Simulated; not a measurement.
# AsPH (doublet): PBE, BLYP, r2SCAN, B97M-V, PBE0, B3LYP, wB97M-V, B2PLYP over vertical spin and charge gaps, def2-QZVPP

Aim: run AsPH (doublet) with these functionals over vertical spin and charge gaps, and hold them against the top wave-function level at the same points.

Computed with an electronic-structure code, Gaussian basis. Level: def2-QZVPP, all electrons in the functionals, frozen cores in the correlation of double hybrids and RPA.

To be run: PBE, BLYP, r2SCAN, B97M-V, PBE0, B3LYP, wB97M-V, B2PLYP, at charge 0, doublet; charge 0, quartet; charge 1, singlet; charge 1, triplet.

8 further runs of the same task are left out: 8 set aside as unsound or not needed.

## (1) The geometry

The geometry is a PBE0/def2-TZVP stationary point (not a proven minimum). No spin-orbit coupling is included. The filled d shell of As may be among the frozen orbitals whatever the setting's name suggests; the logs give the count.

3 atoms, charge 0, spin multiplicity 2.

Atoms are counted from 1 here; the program's logs count them from 0.

Bond lengths: P1–As2 2.110 Å, P1–H3 1.431 Å. Angles: As2–P1–H3 95.9°.

Geometry (Å):

```xyz
3
AsHP
P     0.0000   -0.0841    1.4748
As    0.0000    0.0169   -0.6324
H     0.0000    1.3307    1.6907
```

No dispersion term is added; B97M-V, wB97M-V hold VV10 nonlocal correlation. B3LYP takes the VWN-RPA correlation.

The geometry shown and the zero of energy belong to the point charge 0, doublet. The yardstick, RCCSD(T), and other wave-function levels (R restricted, U unrestricted, valence and pair active spaces) come from earlier runs.

## (2) PBE, charge 0, doublet

in.yaml

```yaml
crystal:
  periodic: [false, false, false]
  atoms:
    - {symbol: P, position_ang: [0.000000, -0.084094, 1.474771]}
    - {symbol: As, position_ang: [0.000000, 0.016863, -0.632439]}
    - {symbol: H, position_ang: [0.000000, 1.330714, 1.690684]}
basis:
  gaussian: {orbitals: "def2-QZVPP.json"}
magnetization: {spin_polarized: true, initial_magnetization: 1}
hamiltonian: {xc: {name: PBE}}
output: {orbitals: {seedname: orbitals}}
```

Started as:

```sh
> dft run in.yaml --threads 1 --pin off --events-out ev --progress --plain --max-ram 2393MiB
```

Output, cut to the lines that bear on the results:

```text
Functional definition: PBE
  name "PBE"
  cite "Perdew, Burke & Ernzerhof, Phys. Rev. Lett. 77, 3865 (1996) doi:10.1103/PhysRevLett.77.3865"
  parent pbe
[...]
895 factors; their error is unknown
[...]
mean field -70134.02797435 eV, -2577.3779895057 hartree, gradient 3.6e-5 eV, S^2 0.762846; 5 other end points of the search recorded, 0 dependent functions left out
reference -70134.02800589 eV, -2577.3779906648 hartree; 25, 24 occupied and 164, 165 virtual orbitals, 895 factors
Total energy: -70134.02800589 eV, -2577.3779906648 hartree
```

It took 13 s on 1 thread of Arm Neoverse V1, shared host; peak memory 0.36 GiB.

From the report: ⟨S²⟩ of the determinant 0.763 (pure doublet: 0.75).

## (3) PBE, charge 0, quartet

in.yaml, as its differences from that of step 2:

```diff
@@ -8,3 +8,3 @@
   gaussian: {orbitals: "def2-QZVPP.json"}
-magnetization: {spin_polarized: true, initial_magnetization: 1}
+magnetization: {spin_polarized: true, initial_magnetization: 3}
 hamiltonian: {xc: {name: PBE}}
```

The command is unchanged.

Output, cut to the lines that bear on the results:

```text
Functional definition: PBE
  name "PBE"
  cite "Perdew, Burke & Ernzerhof, Phys. Rev. Lett. 77, 3865 (1996) doi:10.1103/PhysRevLett.77.3865"
  parent pbe
[...]
895 factors; their error is unknown
[...]
mean field -70131.98009968 eV, -2577.3027314998 hartree, gradient 3.7e-5 eV, S^2 3.758209; 4 other end points of the search recorded, 0 dependent functions left out
reference -70131.98013354 eV, -2577.3027327441 hartree; 26, 23 occupied and 163, 166 virtual orbitals, 895 factors
Total energy: -70131.98013354 eV, -2577.3027327441 hartree
```

It took 12 s on 1 thread of Arm Neoverse V1, shared host; peak memory 0.36 GiB.

From the report: ⟨S²⟩ of the determinant 3.758 (pure quartet: 3.75).

From charge 0, doublet: +2.048 eV.

## (4) PBE, charge 1, singlet

in.yaml, as its differences from that of step 3:

```diff
@@ -8,3 +8,4 @@
   gaussian: {orbitals: "def2-QZVPP.json"}
-magnetization: {spin_polarized: true, initial_magnetization: 3}
+total_charge: 1
+magnetization: {spin_polarized: true, initial_magnetization: 0}
 hamiltonian: {xc: {name: PBE}}
```

The command is unchanged.

Output, cut to the lines that bear on the results:

```text
Functional definition: PBE
  name "PBE"
  cite "Perdew, Burke & Ernzerhof, Phys. Rev. Lett. 77, 3865 (1996) doi:10.1103/PhysRevLett.77.3865"
  parent pbe
[...]
895 factors; their error is unknown
[...]
mean field -70125.51698512 eV, -2577.0652164205 hartree, gradient 1.9e-5 eV, S^2 0.000000; 7 other end points of the search recorded, 0 dependent functions left out
reference -70125.51701971 eV, -2577.0652176917 hartree; 24, 24 occupied and 165, 165 virtual orbitals, 895 factors
Total energy: -70125.51701971 eV, -2577.0652176917 hartree
```

Wall time 18 s (1 thread of Arm Neoverse V1, shared host); peak memory 0.37 GiB.

From the report: ⟨S²⟩ of the determinant 0.000 (pure singlet: 0.00).

From charge 0, doublet: +8.511 eV.

## (5) PBE, charge 1, triplet

in.yaml, as its differences from that of step 4:

```diff
@@ -9,3 +9,3 @@
 total_charge: 1
-magnetization: {spin_polarized: true, initial_magnetization: 0}
+magnetization: {spin_polarized: true, initial_magnetization: 2}
 hamiltonian: {xc: {name: PBE}}
```

The command is unchanged.

Output, cut to the lines that bear on the results:

```text
Functional definition: PBE
  name "PBE"
  cite "Perdew, Burke & Ernzerhof, Phys. Rev. Lett. 77, 3865 (1996) doi:10.1103/PhysRevLett.77.3865"
  parent pbe
[...]
895 factors; their error is unknown
[...]
mean field -70124.25875068 eV, -2577.0189771577 hartree, gradient 6.1e-6 eV, S^2 2.004479; 12 other end points of the search recorded, 0 dependent functions left out
reference -70124.25878868 eV, -2577.0189785541 hartree; 25, 23 occupied and 164, 166 virtual orbitals, 895 factors
Total energy: -70124.25878868 eV, -2577.0189785541 hartree
```

Wall time 30 s (1 thread of Arm Neoverse V1, shared host); peak memory 0.43 GiB.

From the report: ⟨S²⟩ of the determinant 2.004 (pure triplet: 2.00).

From charge 0, doublet: +9.769 eV.

## (6) BLYP, charge 0, doublet

in.yaml, as its differences from that of step 5:

```diff
@@ -8,5 +8,3 @@
   gaussian: {orbitals: "def2-QZVPP.json"}
-total_charge: 1
-magnetization: {spin_polarized: true, initial_magnetization: 2}
-hamiltonian: {xc: {name: PBE}}
-output: {orbitals: {seedname: orbitals}}
+magnetization: {spin_polarized: true, initial_magnetization: 1}
+hamiltonian: {xc: {name: BLYP}}
```

Same command.

Output, cut to the lines that bear on the results:

```text
Functional definition: BLYP
  name "BLYP"
  cite "Becke, Phys. Rev. A 38, 3098 (1988) doi:10.1103/PhysRevA.38.3098"
  cite "Lee, Yang & Parr, Phys. Rev. B 37, 785 (1988) doi:10.1103/PhysRevB.37.785"
[...]
895 factors; their error is unknown
[...]
mean field -70148.94399045 eV, -2577.9261429871 hartree, gradient 2.9e-5 eV, S^2 0.757163; 3 other end points of the search recorded, 0 dependent functions left out
reference -70148.94424873 eV, -2577.9261524787 hartree; 25, 24 occupied and 164, 165 virtual orbitals, 895 factors
Total energy: -70148.94424873 eV, -2577.9261524787 hartree
```

It took 12 s on 1 thread of Arm Neoverse V1, shared host; peak memory 0.36 GiB.

From the report: ⟨S²⟩ of the determinant 0.757 (pure doublet: 0.75).

## (7) BLYP, charge 0, quartet

in.yaml, as its differences from that of step 6:

```diff
@@ -8,3 +8,3 @@
   gaussian: {orbitals: "def2-QZVPP.json"}
-magnetization: {spin_polarized: true, initial_magnetization: 1}
+magnetization: {spin_polarized: true, initial_magnetization: 3}
 hamiltonian: {xc: {name: BLYP}}
```

Launched as before.

Output, cut to the lines that bear on the results:

```text
Functional definition: BLYP
  name "BLYP"
  cite "Becke, Phys. Rev. A 38, 3098 (1988) doi:10.1103/PhysRevA.38.3098"
  cite "Lee, Yang & Parr, Phys. Rev. B 37, 785 (1988) doi:10.1103/PhysRevB.37.785"
[...]
895 factors; their error is unknown
[...]
mean field -70146.77565953 eV, -2577.8464582955 hartree, gradient 3.1e-5 eV, S^2 3.756063; 4 other end points of the search recorded, 0 dependent functions left out
reference -70146.77592092 eV, -2577.8464679015 hartree; 26, 23 occupied and 163, 166 virtual orbitals, 895 factors
Total energy: -70146.77592092 eV, -2577.8464679015 hartree
```

Wall time 13 s (1 thread of Arm Neoverse V1, shared host); peak memory 0.36 GiB.

From the report: ⟨S²⟩ of the determinant 3.756 (pure quartet: 3.75).

From charge 0, doublet: +2.168 eV.

## (8) BLYP, charge 1, singlet

in.yaml, as its differences from that of step 7:

```diff
@@ -8,3 +8,4 @@
   gaussian: {orbitals: "def2-QZVPP.json"}
-magnetization: {spin_polarized: true, initial_magnetization: 3}
+total_charge: 1
+magnetization: {spin_polarized: true, initial_magnetization: 0}
 hamiltonian: {xc: {name: BLYP}}
```

Launched as before.

Output, cut to the lines that bear on the results:

```text
Functional definition: BLYP
  name "BLYP"
  cite "Becke, Phys. Rev. A 38, 3098 (1988) doi:10.1103/PhysRevA.38.3098"
  cite "Lee, Yang & Parr, Phys. Rev. B 37, 785 (1988) doi:10.1103/PhysRevB.37.785"
[...]
895 factors; their error is unknown
[...]
mean field -70140.62110618 eV, -2577.6202826317 hartree, gradient 9.5e-6 eV, S^2 0.000000; 6 other end points of the search recorded, 0 dependent functions left out
reference -70140.62137080 eV, -2577.6202923562 hartree; 24, 24 occupied and 165, 165 virtual orbitals, 895 factors
Total energy: -70140.62137080 eV, -2577.6202923562 hartree
```

Wall time 18 s (1 thread of Arm Neoverse V1, shared host); peak memory 0.38 GiB.

From the report: ⟨S²⟩ of the determinant 0.000 (pure singlet: 0.00).

From charge 0, doublet: +8.323 eV.

## (9) BLYP, charge 1, triplet

in.yaml, as its differences from that of step 8:

```diff
@@ -9,3 +9,3 @@
 total_charge: 1
-magnetization: {spin_polarized: true, initial_magnetization: 0}
+magnetization: {spin_polarized: true, initial_magnetization: 2}
 hamiltonian: {xc: {name: BLYP}}
```

Same command.

Output, cut to the lines that bear on the results:

```text
Functional definition: BLYP
  name "BLYP"
  cite "Becke, Phys. Rev. A 38, 3098 (1988) doi:10.1103/PhysRevA.38.3098"
  cite "Lee, Yang & Parr, Phys. Rev. B 37, 785 (1988) doi:10.1103/PhysRevB.37.785"
[...]
895 factors; their error is unknown
[...]
mean field -70139.31441930 eV, -2577.5722627745 hartree, gradient 4.4e-6 eV, S^2 2.003318; 11 other end points of the search recorded, 0 dependent functions left out
reference -70139.31469213 eV, -2577.5722728009 hartree; 25, 23 occupied and 164, 166 virtual orbitals, 895 factors
Total energy: -70139.31469213 eV, -2577.5722728009 hartree
```

It took 30 s on 1 thread of Arm Neoverse V1, shared host; peak memory 0.43 GiB.

From the report: ⟨S²⟩ of the determinant 2.003 (pure triplet: 2.00).

From charge 0, doublet: +9.630 eV.

## (10) r2SCAN, charge 0, doublet

in.yaml, as its differences from that of step 9:

```diff
@@ -8,4 +8,3 @@
   gaussian: {orbitals: "def2-QZVPP.json"}
-total_charge: 1
-magnetization: {spin_polarized: true, initial_magnetization: 2}
-hamiltonian: {xc: {name: BLYP}}
+magnetization: {spin_polarized: true, initial_magnetization: 1}
+hamiltonian: {xc: {name: r2SCAN}}
```

Launched as before.

Output, cut to the lines that bear on the results:

```text
Functional definition: r2SCAN
  name "r2SCAN"
  cite "Furness, Kaplan, Ning, Perdew & Sun, J. Phys. Chem. Lett. 11, 8208 (2020) doi:10.1021/acs.jpclett.0c02405"
  cite "Furness, Kaplan, Ning, Perdew & Sun, J. Phys. Chem. Lett. 11, 9248 (2020) doi:10.1021/acs.jpclett.0c03077"
  parent r2scan
[...]
895 factors; their error is unknown
[...]
mean field -70146.31355994 eV, -2577.8294764487 hartree, gradient 3.9e-5 eV, S^2 0.781785; 5 other end points of the search recorded, 0 dependent functions left out
reference -70146.31357306 eV, -2577.8294769308 hartree; 25, 24 occupied and 164, 165 virtual orbitals, 895 factors
Total energy: -70146.31357306 eV, -2577.8294769308 hartree
```

Wall time 30 s (1 thread of Arm Neoverse V1, shared host); peak memory 0.4 GiB.

From the report: ⟨S²⟩ of the determinant 0.782 (pure doublet: 0.75).

## (11) r2SCAN, charge 0, quartet

in.yaml, as its differences from that of step 10:

```diff
@@ -8,3 +8,3 @@
   gaussian: {orbitals: "def2-QZVPP.json"}
-magnetization: {spin_polarized: true, initial_magnetization: 1}
+magnetization: {spin_polarized: true, initial_magnetization: 3}
 hamiltonian: {xc: {name: r2SCAN}}
```

Same command.

Output, cut to the lines that bear on the results:

```text
Functional definition: r2SCAN
  name "r2SCAN"
  cite "Furness, Kaplan, Ning, Perdew & Sun, J. Phys. Chem. Lett. 11, 8208 (2020) doi:10.1021/acs.jpclett.0c02405"
  cite "Furness, Kaplan, Ning, Perdew & Sun, J. Phys. Chem. Lett. 11, 9248 (2020) doi:10.1021/acs.jpclett.0c03077"
  parent r2scan
[...]
895 factors; their error is unknown
[...]
mean field -70144.47517511 eV, -2577.7619170523 hartree, gradient 2.2e-5 eV, S^2 3.768933; 4 other end points of the search recorded, 0 dependent functions left out
reference -70144.47518857 eV, -2577.7619175470 hartree; 26, 23 occupied and 163, 166 virtual orbitals, 895 factors
Total energy: -70144.47518857 eV, -2577.7619175470 hartree
```

Run time: 29 s. Hardware: 1 thread of Arm Neoverse V1, shared host; peak memory 0.41 GiB.

From the report: ⟨S²⟩ of the determinant 3.769 (pure quartet: 3.75).

From charge 0, doublet: +1.838 eV.

## (12) r2SCAN, charge 1, singlet

in.yaml, as its differences from that of step 11:

```diff
@@ -8,3 +8,4 @@
   gaussian: {orbitals: "def2-QZVPP.json"}
-magnetization: {spin_polarized: true, initial_magnetization: 3}
+total_charge: 1
+magnetization: {spin_polarized: true, initial_magnetization: 0}
 hamiltonian: {xc: {name: r2SCAN}}
```

Same command.

Output, cut to the lines that bear on the results:

```text
Functional definition: r2SCAN
  name "r2SCAN"
  cite "Furness, Kaplan, Ning, Perdew & Sun, J. Phys. Chem. Lett. 11, 8208 (2020) doi:10.1021/acs.jpclett.0c02405"
  cite "Furness, Kaplan, Ning, Perdew & Sun, J. Phys. Chem. Lett. 11, 9248 (2020) doi:10.1021/acs.jpclett.0c03077"
  parent r2scan
[...]
895 factors; their error is unknown
[...]
mean field -70137.56150333 eV, -2577.5078443007 hartree, gradient 2.2e-6 eV, S^2 0.000000; 6 other end points of the search recorded, 0 dependent functions left out
reference -70137.56151730 eV, -2577.5078448140 hartree; 24, 24 occupied and 165, 165 virtual orbitals, 895 factors
Total energy: -70137.56151730 eV, -2577.5078448140 hartree
```

Run time: 43 s. Hardware: 1 thread of Arm Neoverse V1, shared host; peak memory 0.45 GiB.

From the report: ⟨S²⟩ of the determinant 0.000 (pure singlet: 0.00).

From charge 0, doublet: +8.752 eV.

## (13) r2SCAN, charge 1, triplet

in.yaml, as its differences from that of step 12:

```diff
@@ -9,3 +9,3 @@
 total_charge: 1
-magnetization: {spin_polarized: true, initial_magnetization: 0}
+magnetization: {spin_polarized: true, initial_magnetization: 2}
 hamiltonian: {xc: {name: r2SCAN}}
```

Same command.

Output, cut to the lines that bear on the results:

```text
Functional definition: r2SCAN
  name "r2SCAN"
  cite "Furness, Kaplan, Ning, Perdew & Sun, J. Phys. Chem. Lett. 11, 8208 (2020) doi:10.1021/acs.jpclett.0c02405"
  cite "Furness, Kaplan, Ning, Perdew & Sun, J. Phys. Chem. Lett. 11, 9248 (2020) doi:10.1021/acs.jpclett.0c03077"
  parent r2scan
[...]
895 factors; their error is unknown
[...]
mean field -70136.50133582 eV, -2577.4688838632 hartree, gradient 1.2e-6 eV, S^2 2.010859; 9 other end points of the search recorded, 0 dependent functions left out
reference -70136.50135044 eV, -2577.4688844008 hartree; 25, 23 occupied and 164, 166 virtual orbitals, 895 factors
Total energy: -70136.50135044 eV, -2577.4688844008 hartree
```

Run time: 2.2 min. Hardware: 1 thread of Arm Neoverse V1, shared host; peak memory 0.48 GiB.

From the report: ⟨S²⟩ of the determinant 2.011 (pure triplet: 2.00).

From charge 0, doublet: +9.812 eV.

[end of part 1 of 3]
